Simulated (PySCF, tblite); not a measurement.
**C9H8O2: geometry, infrared bands, NMR shifts, spin-spin couplings and electronic excitations**

What infrared bands, NMR shifts, spin-spin couplings and electronic excitations should C9H8O2 (`C=COC(=O)c1ccccc1`) show?

Computed with tblite 0.8.0 and PySCF 2.14.0, with density-fitted response routines of our own, on a single molecule in the gas phase. Atoms are numbered from 0 throughout.

**1. The starting structure**

19 atoms, charge 0, multiplicity 1; geometry from: force field or distance geometry start.

Bonds of the start (Å): C0–C1 1.34, C1–O2 1.38, O2–C3 1.37, C3–O4 1.22, C3–C5 1.50, C5–C6 1.40, C6–C7 1.39, C7–C8 1.39, C8–C9 1.40, C9–C10 1.40, C10–C5 1.40, C0–H11 1.09, C0–H12 1.07, C1–H13 1.08, C6–H14 1.08, C7–H15 1.09, C8–H16 1.09, C9–H17 1.08, C10–H18 1.10.

**2. Relaxing the molecule with GFN2-xTB**

What the job is given:

```
{"job": {"kind": "relax", "xc": "GFN2-xTB", "basis": "xTB"}, "charge": 0, "multiplicity": 1}
C      4.041400    -0.502800    -0.704800
C      3.085800     0.243700    -0.125100
O      1.746100    -0.075200    -0.242000
C      0.862300     0.763300     0.392900
O      1.138300     1.733600     1.086500
C     -0.541900     0.298200     0.168000
C     -0.847800    -0.822400    -0.611300
C     -2.174500    -1.201900    -0.784600
C     -3.201400    -0.473800    -0.195800
C     -2.909600     0.647100     0.582400
C     -1.578600     1.030800     0.760200
H      3.770500    -1.369700    -1.300800
H      5.077200    -0.246900    -0.585500
H      3.316200     1.109400     0.486100
H     -0.071900    -1.408500    -1.078400
H     -2.421100    -2.077900    -1.380800
H     -4.241100    -0.766100    -0.336500
H     -3.706300     1.216900     1.039800
H     -1.353500     1.911400     1.375300
```

Launch:

```console
$ OMP_NUM_THREADS=2 python probes_run.py task.json out
```

This one command runs all jobs of the session in turn.

**Question.** This job is followed by: GFN2-xTB harmonic vibrations, gas phase; PBE0-D3(BJ)/def2-SVP geometry optimisation, gas phase; GIAO PBE0/pcSseg-1 NMR shielding, non-relativistic, gas phase; B3LYP/pcJ-1 indirect spin-spin coupling, non-relativistic, gas phase; TDDFT CAM-B3LYP/def2-SVPD, vertical, gas phase, core orbitals frozen in the response; GIAO HF/pcSseg-2 NMR shielding, non-relativistic, gas phase. What will the session give for the following? strongest single infrared mode (GFN2-xTB); zero-point energy (GFN2-xTB); point group; rotational constants (main isotopes); ¹³C shifts against TMS (PBE0/pcSseg-1, means over atoms taken as alike); ¹H shifts against TMS (PBE0/pcSseg-1, means over atoms taken as alike); ¹⁷O shifts against H2O (PBE0/pcSseg-1); largest coupling of the table (B3LYP/pcJ-1); lowest singlet (CAM-B3LYP/def2-SVPD); brightest single state of those computed; lowest triplet; range of the shift of O2.

The runs gave:

| quantity | value |
| --- | --- |
| strongest single infrared mode (GFN2-xTB) | 1741 cm⁻¹, 403 km/mol |
| zero-point energy (GFN2-xTB) | 89.6 kcal/mol |
| point group | Cs |
| rotational constants (main isotopes) | 2.94, 0.63, 0.52 GHz |
| ¹³C shifts against TMS (PBE0/pcSseg-1, means over atoms taken as alike) | 164.8, 148.1, 139.6, 136.9, 133.6, 132.5, 101.3 ppm |
| ¹H shifts against TMS (PBE0/pcSseg-1, means over atoms taken as alike) | 8.44, 8.02, 7.68, 7.60, 5.28, 4.87 ppm |
| ¹⁷O shifts against H2O (PBE0/pcSseg-1) | 401.4, 248.1 ppm |
| measured, and computed on the same scale | H13 δ 7.52, 8.02; H12 δ 4.67, 4.87; H11 δ 5.04, 5.28 ppm |
| largest coupling of the table (B3LYP/pcJ-1) | ¹J(C,H) C1–H13, 197.5 Hz |
| lowest singlet (CAM-B3LYP/def2-SVPD) | 5.09 eV (244 nm), f = 0.012 |
| brightest single state of those computed | state 6, 6.79 eV, f = 0.594 |
| lowest triplet | 3.79 eV |
| range of the shift of O2 | 187.5 to 248.1 ppm |

**Reading.** No mode is imaginary among the 51: a minimum at this level. The strongest single mode, at 1741 cm⁻¹, moves mainly C3 and O4. Unscaled tight-binding wavenumbers are off by several per cent, some by more. Its intensities can rank the bands wrongly. The start of the PBE0/def2-SVP relaxation was shaken at random by about 0.01 Å, so part of the energy gained, and of the first lengths quoted, undoes that. C3 (ester carbonyl carbon) lies farthest downfield among carbon, at 164.8 ppm; it is a carbonyl in resonance with an O or N lone pair, the region of acids, esters and amides. 3 measured ¹H shifts can be compared: mean absolute error 0.31 ppm, mean signed error +0.31 ppm. Vibration, temperature and solvent are missing from the calculation, and it holds one conformer, so part of the miss against the measured shifts is not the functional's. NICS(1)zz of -28 ppm above the planar ring from C5 marks a diatropic (aromatic) ring current. Of the pairs tabulated at B3LYP/pcJ-1, C1–H13 couples most strongly (197.5 Hz; Fermi contact 196.8 Hz). Couplings across rotatable bonds belong to this one conformer; where others are populated, the observed values are averages. The 2 measured couplings differ from the computed sizes by 1.6 Hz on average; vibrational averaging and surroundings are not included. The lowest singlet, at 5.09 eV, is HOMO−1→LUMO 0.64, HOMO−2→LUMO+1 0.12 and is weak; of the 10 states computed, the strongest absorption comes from state 6 at 6.79 eV. The lowest triplet lies 1.30 eV below the lowest singlet (triplets in Tamm-Dancoff, singlets in full TDDFT). These values are for one conformer; the search (at its own cheap level) found 1 more, at 1.44 kcal/mol, and measured spectra average over such forms.

**Sources of the measured values.**

From Pretsch, Buehlmann, Badertscher, Structure Determination of Organic Compounds, 4th ed. (2009), for a solution: ¹H shift of H13 against TMS 7.52 ppm; ¹H shift of H12 against TMS 4.67 ppm; ¹H shift of H11 against TMS 5.04 ppm.

Wall time of the runs with 19 atoms in the input: PBE0/pcSseg-1 NMR shielding in PySCF, 28 s; B3LYP/pcJ-1 indirect spin-spin coupling in PySCF, 68 s; TDDFT CAM-B3LYP/def2-SVPD in PySCF, 70 s; HF/pcSseg-2 NMR shielding in PySCF, 85 s; PBE0-D3(BJ)/def2-SVP geometry optimisation in PySCF, 2.4 min. They ran on 2 threads of Intel Xeon Platinum 8488C. Each time covers all that its run computed. The hosts were shared with other jobs, which can slow a run.
